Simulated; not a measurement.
# C₂H₁₀AlN₃: a spread of methods and bases

Aim: run C₂H₁₀AlN₃ under a spread of inputs, and see what each costs and gives.

Method: the settings change from run to run; program: unnamed code, Gaussian basis.

## 1. The geometry

The geometry comes from an earlier relaxation with PBE0-D4 in a triple-zeta def2 set; it is a stationary point, not always the lowest conformer.

16 atoms, charge 0, spin multiplicity 1.

Atoms are counted from 1 here; the program's logs count them from 0.

Bond lengths: C1–N2 1.439 Å, C1–H7 1.093 Å, C1–H8 1.101 Å, C1–H9 1.101 Å, N2–C3 1.439 Å, N2–Al4 1.777 Å, C3–H10 1.093 Å, C3–H11 1.101 Å, C3–H12 1.101 Å, Al4–N5 1.771 Å, Al4–N6 1.771 Å, N5–H13 1.006 Å, N5–H14 1.006 Å, N6–H15 1.006 Å, N6–H16 1.006 Å. Angles: N2–C1–H7 111.0°, N2–C1–H8 112.0°, N2–C1–H9 111.8°, H7–C1–H8 107.7°, H7–C1–H9 107.2°, H8–C1–H9 106.9°, C1–N2–C3 112.3°, C1–N2–Al4 123.9°, C3–N2–Al4 123.9°, N2–C3–H10 111.0°, N2–C3–H11 112.0°, N2–C3–H12 111.8°, H10–C3–H11 107.7°, H10–C3–H12 107.2°, H11–C3–H12 106.9°, N2–Al4–N5 119.9°, N2–Al4–N6 119.9°, N5–Al4–N6 120.3° and more.

## 2. RPBE/ANO-RCC-VTZP

Options: a point charge of 0.50 e beside it, D3(BJ) with three-body dispersion, high accuracy.

in.yaml

```yaml
crystal:
  periodic: [false, false, false]
  atoms:
    - {symbol: C, position_ang: [1.427635, 0.833965, 0.968425]}
    - {symbol: N, position_ang: [0.273286, 0.038793, 0.640945]}
    - {symbol: C, position_ang: [-0.247855, -0.664016, 1.783983]}
    - {symbol: Al, position_ang: [-0.428330, -0.063521, -0.988479]}
    - {symbol: N, position_ang: [0.484673, 0.539008, -2.381542]}
    - {symbol: N, position_ang: [-2.037742, -0.768179, -1.213370]}
    - {symbol: H, position_ang: [1.784912, 1.383450, 0.093804]}
    - {symbol: H, position_ang: [2.261163, 0.218070, 1.340331]}
    - {symbol: H, position_ang: [1.203846, 1.575893, 1.750520]}
    - {symbol: H, position_ang: [-1.102032, -1.286015, 1.504593]}
    - {symbol: H, position_ang: [-0.580256, 0.024991, 2.575925]}
    - {symbol: H, position_ang: [0.506210, -1.328562, 2.233399]}
    - {symbol: H, position_ang: [0.093820, 0.707801, -3.292935]}
    - {symbol: H, position_ang: [1.470878, 0.735830, -2.388481]}
    - {symbol: H, position_ang: [-2.712536, -0.919792, -0.483211]}
    - {symbol: H, position_ang: [-2.420773, -1.050216, -2.099706]}
basis:
  gaussian: {orbitals: ANO-RCC-VTZP, point_charges: [{charge: 0.50, position_ang: [6.088, -0.578, 0.717]}]}
hamiltonian: {xc: {name: RPBE}, dispersion: d3bjatm}
accuracy: high
output: {forces: true}
```

The run is started by

```sh
> dft run in.yaml --threads 4 --pin off --events-out ev --progress --plain --max-ram 11315MiB
```

The log of the run:

```text
Functional definition: RPBE
  name "RPBE"
  cite "Hammer, Hansen & Nørskov, Phys. Rev. B 59, 7413 (1999) doi:10.1103/PhysRevB.59.7413"
  cite "Perdew, Burke & Ernzerhof, Phys. Rev. Lett. 77, 3865 (1996) doi:10.1103/PhysRevLett.77.3865"
  parameter kappa = 0.804
  parameter beta = 0.06672455060314922
  exchange = rpbe_x(kappa = kappa, mu = beta*pi^2/3)
  correlation = pbe_c(beta = beta)
6310 factors; integrals over basis functions are off by at most 3.6e-9 eV
mean field evaluation 1: about -13293.0527 eV, gradient 1.3e2 eV
mean field evaluation 2: about -13133.9084 eV, gradient 2.4e2 eV
mean field evaluation 4: about -13322.7927 eV, gradient 3.2e1 eV
mean field evaluation 8: about -13324.8291 eV, gradient 2.3e-1 eV
mean field evaluation 16: about -13324.8232 eV, gradient 2.0e-4 eV
mean field -13324.82316648 eV, -489.6782194787 hartree, gradient 8.5e-8 eV, S^2 0.000000; 0 other end points of the search recorded, 0 dependent functions left out
the calculation of the forces begins
reference -13324.82317576 eV, -489.6782198198 hartree; 28, 28 occupied and 296, 296 virtual orbitals, 6310 factors
Total energy: -13326.49041372 eV, -489.7394896846 hartree
Relativity: scalar
Atom 0 at     1.427635     0.833965     0.968425 Å, force    -0.026071     0.178654    -0.089475 eV/Å
Atom 1 at     0.273286     0.038793     0.640945 Å, force     0.152252     0.036088    -0.053941 eV/Å
Atom 2 at    -0.247855    -0.664016     1.783983 Å, force    -0.173503    -0.118076     0.167747 eV/Å
Atom 3 at    -0.428330    -0.063521    -0.988479 Å, force    -0.139147    -0.025997     0.031952 eV/Å
Atom 4 at     0.484673     0.539008    -2.381542 Å, force     0.110576     0.014110     0.007494 eV/Å
Atom 5 at    -2.037742    -0.768179    -1.213370 Å, force     0.037166    -0.012016     0.037444 eV/Å
Atom 6 at     1.784912     1.383450     0.093804 Å, force     0.036003     0.107949    -0.197609 eV/Å
Atom 7 at     2.261163     0.218070     1.340331 Å, force     0.251700    -0.211490     0.151406 eV/Å
Atom 8 at     1.203846     1.575893     1.750520 Å, force    -0.017432     0.131099     0.172530 eV/Å
Atom 9 at    -1.102032    -1.286015     1.504593 Å, force    -0.139657    -0.091883    -0.076372 eV/Å
Atom 10 at    -0.580256     0.024991     2.575925 Å, force    -0.056382     0.135720     0.148506 eV/Å
Atom 11 at     0.506210    -1.328562     2.233399 Å, force     0.172723    -0.147511     0.097795 eV/Å
Atom 12 at     0.093820     0.707801    -3.292935 Å, force    -0.131495     0.052725    -0.306805 eV/Å
Atom 13 at     1.470878     0.735830    -2.388481 Å, force     0.302935     0.091886    -0.031741 eV/Å
Atom 14 at    -2.712536    -0.919792    -0.483211 Å, force    -0.229002    -0.056356     0.231480 eV/Å
Atom 15 at    -2.420773    -1.050216    -2.099706 Å, force    -0.134205    -0.085006    -0.296118 eV/Å
Dipole moment:    -0.197653     0.002425    -0.128143 e Å
```

Wall time 4.8 min (4 threads of Arm Neoverse V2, shared host); peak memory 4.5 GiB.

Largest force 0.362 eV/Å, dipole 1.13 D.

## 3. CAM-B3LYP/def2-SVPD

Set apart from the defaults: multiplicity 3, atoms shaken by 0.15 Å, density fitting with cc-pVTZ-jkfit.

in.yaml

```yaml
crystal:
  periodic: [false, false, false]
  atoms:
    - {symbol: C, position_ang: [1.595613, 0.745950, 1.048215]}
    - {symbol: N, position_ang: [0.390873, 0.221789, 0.511646]}
    - {symbol: C, position_ang: [-0.295014, -0.573370, 1.835404]}
    - {symbol: Al, position_ang: [-0.367625, -0.075197, -0.929148]}
    - {symbol: N, position_ang: [0.287724, 0.591799, -2.447714]}
    - {symbol: N, position_ang: [-2.276440, -0.747758, -1.118469]}
    - {symbol: H, position_ang: [2.045914, 1.365873, 0.147341]}
    - {symbol: H, position_ang: [2.345722, 0.109609, 1.371235]}
    - {symbol: H, position_ang: [1.007514, 1.744837, 1.458414]}
    - {symbol: H, position_ang: [-1.193687, -1.264073, 1.359443]}
    - {symbol: H, position_ang: [-0.469318, 0.315328, 2.526749]}
    - {symbol: H, position_ang: [0.410188, -1.283766, 2.103785]}
    - {symbol: H, position_ang: [-0.026646, 0.619409, -3.299803]}
    - {symbol: H, position_ang: [1.207388, 0.845121, -2.499227]}
    - {symbol: H, position_ang: [-2.864436, -0.884212, -0.482856]}
    - {symbol: H, position_ang: [-2.145165, -0.986338, -2.091309]}
basis:
  gaussian: {orbitals: def2-SVPD, fitting: {mean_field: cc-pVTZ-jkfit}}
magnetization: {spin_polarized: true, initial_magnetization: 2}
hamiltonian: {xc: {name: CAM-B3LYP}}
```

Launched as before.

The log of the run:

```text
Functional definition: CAM-B3LYP
  name "CAM-B3LYP"
  cite "Yanai, Tew & Handy, Chem. Phys. Lett. 393, 51 (2004) doi:10.1016/j.cplett.2004.06.011"
  cite "Iikura, Tsuneda, Yanai & Hirao, J. Chem. Phys. 115, 3540 (2001) doi:10.1063/1.1383587"
  cite "Becke, Phys. Rev. A 38, 3098 (1988) doi:10.1103/PhysRevA.38.3098"
  cite "Lee, Yang & Parr, Phys. Rev. B 37, 785 (1988) doi:10.1103/PhysRevB.37.785"
  cite "Vosko, Wilk & Nusair, Can. J. Phys. 58, 1200 (1980) doi:10.1139/p80-159"
  parameter alpha = 0.19
  parameter beta = 0.46
  parameter omega = 0.33/bohr
  parameter ac = 0.81
  # Exact exchange under (alpha + beta erf(omega r))/r, Becke's under what is left of 1/r.
  exchange = (1 - alpha - beta)*b88_x + beta*b88_x_sr(omega) + alpha*exact_x + beta*exact_x_lr(omega)
  correlation = (1 - ac)*vwn5_c + ac*lyp_c
816 factors; integrals over basis functions are off by at most 1.4e-1 eV
816 factors; integrals over basis functions are off by at most 5.1e-5 eV
mean field evaluation 1: about -13272.2351 eV, gradient 5.9e1 eV
mean field evaluation 2: about -13250.9902 eV, gradient 8.3e1 eV
mean field evaluation 4: about -13287.4630 eV, gradient 4.3e0 eV
mean field evaluation 8: about -13287.7052 eV, gradient 3.6e-1 eV
mean field evaluation 16: about -13287.7133 eV, gradient 2.1e-2 eV
mean field evaluation 32: about -13287.7134 eV, gradient 2.1e-5 eV
mean field -13287.71338933 eV, -488.3144603224 hartree, gradient 2.1e-5 eV, S^2 2.006128; 6 other end points of the search recorded, 0 dependent functions left out
reference -13287.71356141 eV, -488.3144666462 hartree; 29, 27 occupied and 175, 177 virtual orbitals, 816 factors
Total energy: -13287.71356141 eV, -488.3144666462 hartree
```

Run time: 25 s. Hardware: 4 threads of Arm Neoverse V2, shared host; peak memory 0.87 GiB.

⟨S²⟩ 2.006.

## 4. revPBE/def2-TZVPP

Set apart from the defaults: coordinates scaled by 1.05, high accuracy, the search for lower states set to off.

in.yaml

```yaml
crystal:
  periodic: [false, false, false]
  atoms:
    - {symbol: C, position_ang: [1.499017, 0.875664, 1.016846]}
    - {symbol: N, position_ang: [0.286950, 0.040732, 0.672992]}
    - {symbol: C, position_ang: [-0.260248, -0.697217, 1.873182]}
    - {symbol: Al, position_ang: [-0.449746, -0.066697, -1.037903]}
    - {symbol: N, position_ang: [0.508907, 0.565959, -2.500619]}
    - {symbol: N, position_ang: [-2.139629, -0.806588, -1.274039]}
    - {symbol: H, position_ang: [1.874157, 1.452622, 0.098494]}
    - {symbol: H, position_ang: [2.374221, 0.228974, 1.407347]}
    - {symbol: H, position_ang: [1.264039, 1.654688, 1.838046]}
    - {symbol: H, position_ang: [-1.157134, -1.350316, 1.579823]}
    - {symbol: H, position_ang: [-0.609269, 0.026240, 2.704721]}
    - {symbol: H, position_ang: [0.531521, -1.394990, 2.345069]}
    - {symbol: H, position_ang: [0.098511, 0.743191, -3.457582]}
    - {symbol: H, position_ang: [1.544422, 0.772622, -2.507905]}
    - {symbol: H, position_ang: [-2.848163, -0.965782, -0.507371]}
    - {symbol: H, position_ang: [-2.541812, -1.102727, -2.204691]}
basis:
  gaussian: {orbitals: def2-TZVPP}
hamiltonian: {xc: {name: revPBE}}
accuracy: high
scf: {lower_state_search: off}
```

The command is unchanged.

The log of the run:

```text
Functional definition: revPBE
  name "revPBE"
  cite "Zhang & Yang, Phys. Rev. Lett. 80, 890 (1998) doi:10.1103/PhysRevLett.80.890"
  cite "Perdew, Burke & Ernzerhof, Phys. Rev. Lett. 77, 3865 (1996) doi:10.1103/PhysRevLett.77.3865"
  parameter kappa = 1.245
  parameter beta = 0.06672455060314922
  exchange = pbe_x(kappa = kappa, mu = beta*pi^2/3)
  correlation = pbe_c(beta = beta)
these checks for a lower state are left out or cut short: stability, starts, cluster_reference, orbital_swaps, neighbouring_geometries, increment
6181 factors; integrals over basis functions are off by at most 2.0e-7 eV
mean field evaluation 1: about -13275.2591 eV, gradient 1.2e2 eV
mean field evaluation 2: about -13157.1367 eV, gradient 2.2e2 eV
mean field evaluation 4: about -13303.4287 eV, gradient 3.3e1 eV
mean field evaluation 8: about -13305.5682 eV, gradient 6.8e-1 eV
mean field evaluation 16: about -13305.5530 eV, gradient 2.2e-4 eV
mean field -13305.55302145 eV, -488.9700547105 hartree, gradient 8.6e-8 eV, S^2 0.000000; 0 other end points of the search recorded, 0 dependent functions left out
reference -13305.55302801 eV, -488.9700549516 hartree; 28, 28 occupied and 309, 309 virtual orbitals, 6181 factors
Total energy: -13305.55302801 eV, -488.9700549516 hartree
Checks for a lower state left out: stability, starts, cluster_reference, orbital_swaps, neighbouring_geometries, increment
```

Wall time 26 s (4 threads of Arm Neoverse V2, shared host); peak memory 2.6 GiB.

## 5. B3LYP/def2-TZVPD

Set apart from the defaults: unrestricted orbitals, density fitting with def2-universal-jkfit.

in.yaml

```yaml
crystal:
  periodic: [false, false, false]
  atoms:
    - {symbol: C, position_ang: [1.427635, 0.833965, 0.968425]}
    - {symbol: N, position_ang: [0.273286, 0.038793, 0.640945]}
    - {symbol: C, position_ang: [-0.247855, -0.664016, 1.783983]}
    - {symbol: Al, position_ang: [-0.428330, -0.063521, -0.988479]}
    - {symbol: N, position_ang: [0.484673, 0.539008, -2.381542]}
    - {symbol: N, position_ang: [-2.037742, -0.768179, -1.213370]}
    - {symbol: H, position_ang: [1.784912, 1.383450, 0.093804]}
    - {symbol: H, position_ang: [2.261163, 0.218070, 1.340331]}
    - {symbol: H, position_ang: [1.203846, 1.575893, 1.750520]}
    - {symbol: H, position_ang: [-1.102032, -1.286015, 1.504593]}
    - {symbol: H, position_ang: [-0.580256, 0.024991, 2.575925]}
    - {symbol: H, position_ang: [0.506210, -1.328562, 2.233399]}
    - {symbol: H, position_ang: [0.093820, 0.707801, -3.292935]}
    - {symbol: H, position_ang: [1.470878, 0.735830, -2.388481]}
    - {symbol: H, position_ang: [-2.712536, -0.919792, -0.483211]}
    - {symbol: H, position_ang: [-2.420773, -1.050216, -2.099706]}
basis:
  gaussian: {orbitals: def2-TZVPD, fitting: {mean_field: def2-universal-jkfit}}
magnetization: {spin_polarized: true, initial_magnetization: 0}
hamiltonian: {xc: {name: B3LYP}}
```

The command is unchanged.

The log of the run:

```text
Functional definition: B3LYP
  name "B3LYP"
  cite "Stephens, Devlin, Chabalowski & Frisch, J. Phys. Chem. 98, 11623 (1994) doi:10.1021/j100096a001"
  cite "Becke, Phys. Rev. A 38, 3098 (1988) doi:10.1103/PhysRevA.38.3098"
  cite "Lee, Yang & Parr, Phys. Rev. B 37, 785 (1988) doi:10.1103/PhysRevB.37.785"
  cite "Vosko, Wilk & Nusair, Can. J. Phys. 58, 1200 (1980) doi:10.1139/p80-159"
  parameter a0 = 0.2
  parameter ax = 0.72
  parameter ac = 0.81
  exchange = (1 - a0 - ax)*slater_x + ax*b88_x + a0*exact_x
  correlation = (1 - ac)*vwn_rpa_c + ac*lyp_c
689 factors; integrals over basis functions are off by at most 4.0e-1 eV
mean field evaluation 1: about -13284.7256 eV, gradient 8.1e1 eV
mean field evaluation 2: about -13205.8151 eV, gradient 1.3e2 eV
mean field evaluation 4: about -13310.1621 eV, gradient 1.2e1 eV
mean field evaluation 8: about -13310.7423 eV, gradient 2.6e-1 eV
mean field -13310.74257075 eV, -489.1607671298 hartree, gradient 7.6e-5 eV, S^2 0.000000; 0 other end points of the search recorded, 0 dependent functions left out
reference -13310.74290996 eV, -489.1607795953 hartree; 28, 28 occupied and 290, 290 virtual orbitals, 689 factors
Total energy: -13310.74290996 eV, -489.1607795953 hartree
```

It took 8.5 s on 4 threads of Arm Neoverse V2, shared host; peak memory 0.77 GiB.

⟨S²⟩ 0.000.

(Continued in part 2 of 2.)
